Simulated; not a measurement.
# CdPbO3: further runs on a relaxed guess, part 3 of 3

Aim: for this structure of CdPbO3, compute bands, density of states and charges, tighten the relaxation, test it by its phonons and repeat the electronic structure at other levels of theory.

DFT PBE, scalar-relativistic, plane waves, PAW. Earlier steps stand in the parts before.

## 4. Linear response at Γ

File input.yaml:

```yaml
crystal:
  lattice:
    - [3.9522565155, 0.0, 0.0]
    - [0.0, 3.9522565155, 0.0]
    - [0.0, 0.0, 5.3440200458]
  atoms:
    - { symbol: Cd, position: [0.5, 0.5, 0.3278877418] }
    - { symbol: Pb, position: [0.0, 0.0, 0.9258521795] }
    - { symbol: O, position: [0.5, 0.0, 0.1018050647] }
    - { symbol: O, position: [0.0, 0.5, 0.1018050647] }
    - { symbol: O, position: [0.0, 0.0, 0.5426499593] }
basis:
  ecutwfc: 420
kpoints:
  mp_grid: { grid: [10, 10, 8] }
hamiltonian:
  xc: pbe
scf:
  occupations: { method: fermi_dirac, width: 0.15 }
output:
  eigenvalues: true
phonons:
  method: dfpt
  eigenvectors: true
```

On the command line:

```bash
> dft run input.yaml --threads 1 --pin off --max-ram 2560MiB --backend cpu --events-out ev --progress --plain --runs-dir out
```

The log of the run:

```text
Warning: RAYON_NUM_THREADS=1 ignored (pool sized by the plan → 1); use --threads N
band count auto-derived: 33 (N_el = 52.0; filled up to band 26; 32 by the electrons, moments and atoms)
zone centre: on kpoints.mp_grid the ground state, and the responses unless they are solved on pairs of k-points, stand on 180 of the mesh's 800 k-points, reduced under 4 symmetry operations, with k and −k counted as one. Each operation leaves every solved displacement unchanged or reverses it
Engine: dft, aarch64-unknown-linux-gnu
Pseudopotentials: kind: paw
Pseudopotential: Cd, paw, valence charge 20, recommended cutoff 420 eV (normal), Cd.paw
Pseudopotential: Pb, paw, valence charge 14, recommended cutoff 420 eV (normal), Pb.paw
Pseudopotential: O, paw, valence charge 6, recommended cutoff 420 eV (normal), O.paw
Functional definition: PBE
  parameter kappa = 0.804
  parameter beta = 0.06672455060314922
  exchange = pbe_x(kappa = kappa, mu = beta*pi^2/3)
  correlation = pbe_c(beta = beta)
Crystal: 5 atoms, lattice volume = 83.475 Å³
Basis set: ecut = 420 eV, 1625 PW (Γ), exchange–correlation on 54×54×72 points (8 copies of the dense FFT grid, shifted against one another)
Bands: 33, of which v1, the nominal top of the filled ones, is band 26 counted from 1 (25 counted from 0)
Symmetry: 8 space group operations
k-points: 180 of 800 (irreducible under 4 space group operations, time reversal used)
Non-local potential: Cd, projectors of the file, l = 0: 3, l = 1: 2, l = 2: 2, l = 3: 1
Non-local potential: Pb, projectors of the file, l = 0: 2, l = 1: 2, l = 2: 2, l = 3: 2
Non-local potential: O, projectors of the file, l = 0: 2, l = 1: 2, l = 2: 1
PAW form: soft (Blöchl's): semilocal exchange-correlation on the pseudo side does not see the compensation charge
PAW one-centre angular grid: Cd, 590 points (default); XC on 64 Gauss nodes
PAW one-centre angular grid: Pb, 590 points (default); XC on 64 Gauss nodes
PAW one-centre angular grid: O, 110 points (default); XC on 64 Gauss nodes
Initial density: superposition of atomic densities (neutral atoms: chi_scale 0, normalization atom), corrected by the library's trained network
Initial wavefunctions: pseudopotential atomic-orbital guess
Functional: x = pbe(κ = 0.804, μ = 0.2195149727645171), c = pbe(β = 0.06672455060314922)
SCF iter   1: F=—  HF=-21859.210645 eV  |F-HF|=—  |Δ(HF+E_count)|=         —  Δρ=4.23e-3  dr2=1.61e-2  ethr=1.77e-3  ⟨swp⟩=6.2  Hψ=24731  notcnv=0  defer=6
preconditioner: auto → Kerker (q_TF=auto, 2.521 Å⁻¹)  [metal: Δε(μ)=0.101 eV  Ē_g=14.870 eV  σ=0.150 eV  W_gap=0.17  n_scr=20 (ndim 8)  ℏωp=27.0 eV  f_vac=0.128  D(μ)=0.36/eV (n_scr^D=0)]
SCF iter   2: F=—  HF=-21859.210663 eV  |F-HF|=—  |Δ(HF+E_count)|=   1.82e-5  Δρ=2.66e-3  dr2=3.99e-3  ethr=3.10e-5  ⟨swp⟩=2.2  Hψ=9442  notcnv=0  defer=6
SCF iter   3: F=—  HF=-21859.210394 eV  |F-HF|=—  |Δ(HF+E_count)|=   2.69e-4  Δρ=1.26e-3  dr2=2.01e-3  ethr=7.68e-6  ⟨swp⟩=2.0  Hψ=6546  notcnv=0  defer=6
SCF iter   4: F=—  HF=-21859.210324 eV  |F-HF|=—  |Δ(HF+E_count)|=   7.01e-5  Δρ=4.85e-4  dr2=4.61e-4  ethr=3.86e-6  ⟨swp⟩=1.0  Hψ=5760  notcnv=0  defer=6
SCF iter   5: F=—  HF=-21859.210360 eV  |F-HF|=—  |Δ(HF+E_count)|=   3.65e-5  Δρ=1.83e-4  dr2=5.46e-5  ethr=8.86e-7  ⟨swp⟩=2.6  Hψ=8691  notcnv=0  defer=6
SCF iter   6: F=—  HF=-21859.210367 eV  |F-HF|=—  |Δ(HF+E_count)|=   6.57e-6  Δρ=8.45e-5  dr2=9.33e-6  ethr=1.05e-7  ⟨swp⟩=2.0  Hψ=7760  notcnv=0  defer=6
SCF iter   7: F=—  HF=-21859.210376 eV  |F-HF|=—  |Δ(HF+E_count)|=   9.34e-6  Δρ=3.05e-5  dr2=1.54e-6  ethr=1.79e-8  ⟨swp⟩=2.0  Hψ=7435  notcnv=0  defer=6
SCF iter   8: F=—  HF=-21859.210389 eV  |F-HF|=—  |Δ(HF+E_count)|=   1.29e-5  Δρ=1.05e-5  dr2=1.93e-7  ethr=2.97e-9  ⟨swp⟩=2.0  Hψ=8163  notcnv=0  defer=6
SCF iter   9: F=—  HF=-21859.210389 eV  |F-HF|=—  |Δ(HF+E_count)|=   1.73e-7  Δρ=5.27e-6  dr2=2.90e-8  ethr=3.70e-10  ⟨swp⟩=2.0  Hψ=8271  notcnv=0  defer=6
SCF iter  10: F=—  HF=-21859.210389 eV  |F-HF|=—  |Δ(HF+E_count)|=   1.14e-8  Δρ=1.87e-6  dr2=5.02e-9  ethr=5.58e-11  ⟨swp⟩=2.0  Hψ=10061  notcnv=0  defer=6
SCF iter  11: F=—  HF=-21859.210389 eV  |F-HF|=—  |Δ(HF+E_count)|=   1.79e-9  Δρ=1.27e-6  dr2=1.94e-9  ethr=9.66e-12  ⟨swp⟩=2.2  Hψ=8695  notcnv=0  defer=6
SCF iter  12: F=—  HF=-21859.210389 eV  |F-HF|=—  |Δ(HF+E_count)|=  8.15e-10  Δρ=1.47e-6  dr2=2.15e-9  ethr=3.73e-12  ⟨swp⟩=2.0  Hψ=9361  notcnv=0  defer=6
SCF iter  13: F=—  HF=-21859.210389 eV  |F-HF|=—  |Δ(HF+E_count)|=  1.78e-10  Δρ=3.87e-7  dr2=2.22e-10  ethr=3.73e-12  ⟨swp⟩=1.7  Hψ=5980  notcnv=0  defer=6
SCF iter  14: F=—  HF=-21859.210389 eV  |F-HF|=—  |Δ(HF+E_count)|=  1.82e-11  Δρ=1.67e-7  dr2=5.36e-11  ethr=1.00e-12  ⟨swp⟩=1.3  Hψ=6010  notcnv=0  defer=6
SCF iter  15: F=-21859.210389 eV  HF=-21859.210389 eV  |F-HF|=3.64e-12  |Δ(HF+E_count)|=  7.28e-12  Δρ=5.20e-8  dr2=6.37e-12  ethr=1.00e-12  ⟨swp⟩=10.3  Hψ=32322  notcnv=0
SCF 1 converged in 15 iterations: F = -21859.210389 eV  dr2 = 6.37e-12
DFPT response loops at Γ: preconditioner auto → Kerker (q_TF=auto, 2.521 Å⁻¹) (partly filled bands, converged f_vac=0.128); β = 1.00, the filter's whole step (`scf.mixing.beta` (0.50) is not read by the response loops under this deck's `scf.mixing.preconditioner`; to damp them name `kerker` or `kerker_dos`, under which they read `scf.mixing.beta`, and type it under 1.00, their step now; both keys bind the ground state too); Broyden in place of MSR1
```

Wall time 11 min (1 thread of Arm Neoverse N1, shared host).

It was stopped at the time limit.

## 5. The same geometry with LDA

File input.yaml:

```yaml
crystal:
  lattice:
    - [3.9494540432, 0.0, 0.0]
    - [0.0, 3.9494540432, 0.0]
    - [0.0, 0.0, 5.3420254371]
  atoms:
    - { symbol: Cd, position: [0.5, 0.5, 0.3281626542] }
    - { symbol: Pb, position: [0.0, 0.0, 0.9257403482] }
    - { symbol: O, position: [0.5, 0.0, 0.1016732107] }
    - { symbol: O, position: [0.0, 0.5, 0.1016732107] }
    - { symbol: O, position: [0.0, 0.0, 0.5427505863] }
basis:
  ecutwfc: 420
kpoints:
  mp_grid: { grid: [10, 10, 8] }
  band_path:
    path:
      - [[0.0, 0.0, 0.0], [0.0, 0.5, 0.0], [0.5, 0.5, 0.0], [0.0, 0.0, 0.0], [0.0, 0.0, 0.5], [0.0, 0.5, 0.5], [0.5, 0.5, 0.5], [0.0, 0.0, 0.5]]
      - [[0.0, 0.5, 0.0], [0.0, 0.5, 0.5]]
      - [[0.5, 0.5, 0.0], [0.5, 0.5, 0.5]]
    npoints: 14
hamiltonian:
  xc: lda
scf:
  occupations: { method: gaussian, width: 0.1 }
  n_extra_bands: 12
output:
  forces: true
  stress: true
  eigenvalues: true
  populations: true
  dos: { projected: true, de: 0.02, nscf_kmesh: { grid: [12, 12, 10] } }
  bader: true
  write_density: true
  write_potential: true
  elf: true
  volumetric_format: npy
```

On the command line:

```bash
> dft run input.yaml --threads 1 --pin off --max-ram 2560MiB --backend cpu --events-out ev --progress --plain --runs-dir out
```

The log of the run:

```text
Warning: RAYON_NUM_THREADS=1 ignored (pool sized by the plan → 1); use --threads N
scf.n_extra_bands = 12 over 26 filled bands (N_el = 52.0): the run solves 38 bands
[... 5 set-up lines as earlier in the session ...]
Functional definition: SPW92
  exchange = slater_x
  correlation = pw_c
Crystal: 5 atoms, lattice volume = 83.326 Å³
Basis set: ecut = 420 eV, 1625 PW (Γ)
Bands: 38, of which v1, the nominal top of the filled ones, is band 26 counted from 1 (25 counted from 0)
[... 2 set-up lines as earlier in the session ...]
k-points: 105 of 800 (time reversal used)
[... 4 set-up lines as earlier in the session ...]
PAW frozen core: Cd, regenerated for the run's functional, and the local potential with it (the file was generated under x = pbe(κ = 0.804, μ = 0.2195149727645171), c = pbe(β = 0.06672455060314922))
PAW frozen core: Pb, regenerated for the run's functional, and the local potential with it (the file was generated under x = pbe(κ = 0.804, μ = 0.2195149727645171), c = pbe(β = 0.06672455060314922))
PAW frozen core: O, regenerated for the run's functional, and the local potential with it (the file was generated under x = pbe(κ = 0.804, μ = 0.2195149727645171), c = pbe(β = 0.06672455060314922))
[... 5 set-up lines as earlier in the session ...]
Functional: x = slater, c = lda
SCF iter   1: F=—  HF=-21381.682540 eV  |F-HF|=—  |Δ(HF+E_count)|=         —  Δρ=1.75e-2  dr2=2.40e-1  ethr=1.77e-3  ⟨swp⟩=6.2  Hψ=17650  notcnv=0  defer=264
preconditioner: auto → Kerker (q_TF=auto, 2.522 Å⁻¹)  [metal: Δε(μ)=0.068 eV  Ē_g=17.217 eV  σ=0.100 eV  W_gap=0.34  n_scr=20 (ndim 8)  ℏωp=27.0 eV  f_vac=0.126  D(μ)=0.61/eV (n_scr^D=0)]
SCF iter   2: F=—  HF=-21381.625289 eV  |F-HF|=—  |Δ(HF+E_count)|=   5.73e-2  Δρ=4.58e-3  dr2=1.27e-2  ethr=4.61e-4  ⟨swp⟩=2.3  Hψ=6406  notcnv=0  defer=501
SCF iter   3: F=—  HF=-21381.622278 eV  |F-HF|=—  |Δ(HF+E_count)|=   3.01e-3  Δρ=2.28e-3  dr2=4.43e-3  ethr=2.43e-5  ⟨swp⟩=2.3  Hψ=5514  notcnv=0  defer=501
SCF iter   4: F=—  HF=-21381.621294 eV  |F-HF|=—  |Δ(HF+E_count)|=   9.85e-4  Δρ=1.47e-3  dr2=2.77e-3  ethr=8.52e-6  ⟨swp⟩=3.0  Hψ=5839  notcnv=0  defer=501
SCF iter   5: F=—  HF=-21381.620967 eV  |F-HF|=—  |Δ(HF+E_count)|=   3.27e-4  Δρ=5.21e-4  dr2=4.69e-4  ethr=5.32e-6  ⟨swp⟩=1.7  Hψ=3599  notcnv=0  defer=501
SCF iter   6: F=—  HF=-21381.620866 eV  |F-HF|=—  |Δ(HF+E_count)|=   1.01e-4  Δρ=2.48e-4  dr2=1.50e-4  ethr=9.01e-7  ⟨swp⟩=2.7  Hψ=5423  notcnv=0  defer=501
SCF iter   7: F=—  HF=-21381.620833 eV  |F-HF|=—  |Δ(HF+E_count)|=   3.31e-5  Δρ=9.70e-5  dr2=1.99e-5  ethr=2.89e-7  ⟨swp⟩=2.1  Hψ=5362  notcnv=0  defer=501
SCF iter   8: F=—  HF=-21381.620832 eV  |F-HF|=—  |Δ(HF+E_count)|=   1.70e-6  Δρ=3.20e-5  dr2=2.04e-6  ethr=3.82e-8  ⟨swp⟩=2.3  Hψ=5154  notcnv=0  defer=501
SCF iter   9: F=—  HF=-21381.620832 eV  |F-HF|=—  |Δ(HF+E_count)|=   2.22e-8  Δρ=1.28e-5  dr2=2.87e-7  ethr=3.92e-9  ⟨swp⟩=2.1  Hψ=5468  notcnv=0  defer=501
SCF iter  10: F=-21381.620832 eV  HF=-21381.620832 eV  |F-HF|=7.24e-9  |Δ(HF+E_count)|=   2.39e-8  Δρ=4.10e-6  dr2=2.17e-8  ethr=1.92e-10  ⟨swp⟩=16.8  Hψ=33098  notcnv=0
SCF 1 converged in 10 iterations: F = -21381.620832 eV  dr2 = 2.17e-8
NSCF: frozen V_eff on 129 k-points
NSCF: frozen V_eff on 168 k-points
```

It took 4 min on 1 thread of Arm Neoverse N1, shared host.

The run hit its time limit, so its numbers aren't used.

## 6. Outcome

What follows sums up all 3 parts.

```
                 quantity                                   value
                      gap                            none (metal)
states at the Fermi level                    0.05 per eV per cell
            Bader charges  Cd +1.26, Pb +1.88, O -1.07 to -1.01 e
```

What this shows: Bands cross the Fermi level: a metal at this level of theory. Of the projected weight within 0.25 eV of the Fermi level, the largest part is O 2p (91 %). Bader charges reach 1.9 e, so charge transfer in this metal is strong. These runs have no spin-orbit coupling; with Pb it would split and shift bands.
